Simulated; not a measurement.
Here is a calculation.

Contents of input.yaml:

```yaml
crystal:
  lattice:
    - [3.7104319389, 0.0, 0.0]
    - [-7.94527e-05, 4.0016113601, 0.0]
    - [-1.8306827813, -1.7612726186, 5.0949562457]
  atoms:
    - { symbol: V, position: [0.953657, 0.970366, 0.968865], spin: 2.0 }
    - { symbol: Mg, position: [0.572428, 0.566734, 0.209589] }
    - { symbol: F, position: [0.766921, 0.73958, 0.588555] }
    - { symbol: O, position: [0.522698, 0.019749, 0.108913] }
    - { symbol: O, position: [0.994049, 0.490825, 0.050498] }
hamiltonian:
  xc: r2scan
  pseudopotentials: { kind: paw }
magnetization:
  spin_polarized: true
kpoints:
  mp_grid: { grid: [8, 7, 5] }
scf:
  occupations: { method: fermi_dirac, width: 0.05 }
output:
  forces: true
  stress: true
  eigenvalues: true
relax:
  f_tol: 0.01
  max_steps: 40
  cell: { stress_tol: 0.05 }
```

Potentials or basis: built-in PAW.

Command:

```bash
$ dft run input.yaml --threads 2 --pin off --max-ram 5632MiB --backend cpu --events-out ev --progress --plain --runs-dir out
```

Task: What does it give for the absolute moment?

Result: 2.09 μB per cell.

Task: Predict the site moments.

Result: V +1.50; Mg +0.00; F +0.02; O -0.02, +0.02 μB.

Forces in eV/Å, atoms in the order of the input:
```
V    0.001  0.001 -0.003
Mg   0.003  0.002 -0.001
F   -0.003  0.001  0.008
O    0.000 -0.004  0.002
O   -0.001  0.000 -0.005
```

Caveat: the magnetic or orbital state may not be the lowest; odd divisions of the mesh miss points on the zone boundary, where band edges often lie, so the gap on the mesh can be too wide; the plane-wave basis is chosen anew once the cell has moved, so the energies of steps on either side of that aren't comparable; the PAW data sets come from PBE, with cores solved anew for the run's functional, which leaves a small shift of forces and pressure.

Run time: the r2SCAN cell relaxation behind this (5 atoms in its input) needed 13 min (wall time) on 2 threads of Arm Neoverse V1, with a peak memory of 0.92 GiB. The host was shared, and the program was a development build.
